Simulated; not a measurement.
# NbRu3 (Pm-3m): comparison of functionals at one structure from a Python script

How far apart do the functionals lie for NbRu3 (Pm-3m) at one structure? A script is to give a comparison of functionals at one structure; the system is NbRu3 (Pm-3m).

Computed with the Python package of the program. The levels of theory stand in the script.

### Step 1. The system

Symmetry: Pm-3m, No. 221, cubic system. Conventional cell: a = 3.880 Å, b = 3.880 Å, c = 3.880 Å, α = 90.00°, β = 90.00°, γ = 90.00°. Nb (site symmetry m-3m) is surrounded by 12 Ru at 2.74 Å. Around Ru (site symmetry 4/mmm) lie 4 Nb at 2.74 Å and 8 Ru at 2.74 Å.

The script holds or builds the structure itself.

### Step 2. Script

run_xc.py reads:

```python
"""One structure of NbRu3 under several functionals."""

import dft as az


def main() -> None:
    lattice = az.Lattice.of(
        [3.88, 0.0, 0.0],
        [0.0, 3.88, 0.0],
        [0.0, 0.0, 3.88],
    )
    sites = [
        ("Nb", [0.0, 0.0, 0.0]),
        ("Ru", [0.0, 0.5, 0.5]),
        ("Ru", [0.5, 0.0, 0.5]),
        ("Ru", [0.5, 0.5, 0.0]),
    ]
    xtal = az.Crystal(lattice=lattice)
    for symbol, position in sites:
        xtal = xtal.atom(symbol, position)

    calc = (
        xtal.calculation()
        .basis(35 * az.Ry)
        .kpoints(6)
        .occupations("cold", width=0.05)
        .stress()
    )

    rows = []
    for value in ["pbesol", "blyp", "lda"]:
        data = calc.functional(value).run(threads=1, pin="off").report
        rows.append((value, data["free_energy_ev"] / len(data["lattice"]["sites"]), data["n_iterations"], sum(data["stress_gpa"][i][i] for i in range(3)) / 3, data["n_kpoints"]))

    print("  functional   F/atom (eV)    iterations       P (GPa)      k-points")
    for row in rows:
        print(f"{str(row[0]):>12s}  {row[1]:12.5f}  {row[2]:12d}  {row[3]:12.3f}  {row[4]:12d}")


if __name__ == "__main__":
    main()
```

### Step 3. The calls as engine input

The package turns the script's settings into the engine's input (first run):

```yaml
crystal:
  lattice:
    - [3.88, 0.0, 0.0]
    - [0.0, 3.88, 0.0]
    - [0.0, 0.0, 3.88]
  atoms:
    - { symbol: Nb, position: [0.0, 0.0, 0.0] }
    - { symbol: Ru, position: [0.0, 0.5, 0.5] }
    - { symbol: Ru, position: [0.5, 0.0, 0.5] }
    - { symbol: Ru, position: [0.5, 0.5, 0.0] }
basis:
  ecutwfc: 476.19925930478996
kpoints:
  mp_grid:
    grid: [6, 6, 6]
hamiltonian:
  xc: pbesol
scf:
  occupations:
    method: cold
    width: 0.05
output:
  stress: true
```

### Step 4. Running it

Launch:

```console
$ python run_xc.py
```

Output:

```text
  functional   F/atom (eV)    iterations       P (GPa)      k-points
      pbesol   -5486.35175             7        -6.297            20
        blyp   -5560.72387             6        14.435            20
         lda   -5429.46392             7       -11.658            20
```

It took 6.6 s on 1 thread of Arm Neoverse V2, shared host; peak memory 0.41 GiB.

### Step 5. What changed from run to run

The engine's inputs for the other runs:

Run 2, against run 1:

```diff
@@ -17 +17 @@
-  xc: pbesol
+  xc: blyp
```

Run 3, against run 1:

```diff
@@ -17 +17 @@
-  xc: pbesol
+  xc: lda
```

### Step 6. The runs side by side

From the records of these 3 runs:

```tsv
run	functional	energy (eV/atom)	pressure (GPa)	SCF cycles	CPU time (s)
1	pbesol	-5486.3518	-6.30	7	2
2	blyp	-5560.7239	14.44	6	2
3	lda	-5429.4639	-11.66	7	1.9
```

Energies are free energies F = E - TS of the smeared occupations. Totals hang on functional and potentials, so only runs at one level compare.

### Step 7. Outcome

```
             quantity                           value
        runs compared                               3
pressure at this cell  -11.7 (lda) to 14.4 GPa (blyp)
```

In words: From lowest to highest: LDA (-11.7 GPa), PBEsol (-6.3 GPa) and BLYP (14.4 GPa). At a fixed cell a lower pressure usually means a smaller equilibrium volume, so LDA prefers the smallest cell and BLYP the largest. For a metal this k-point mesh is coarse: on a finer one energies can move by several to tens of meV an atom and pressures by half a GPa or more, differences at one mesh by less. Total energies of different functionals can't be compared; pressures, moments and gaps at this one structure can.
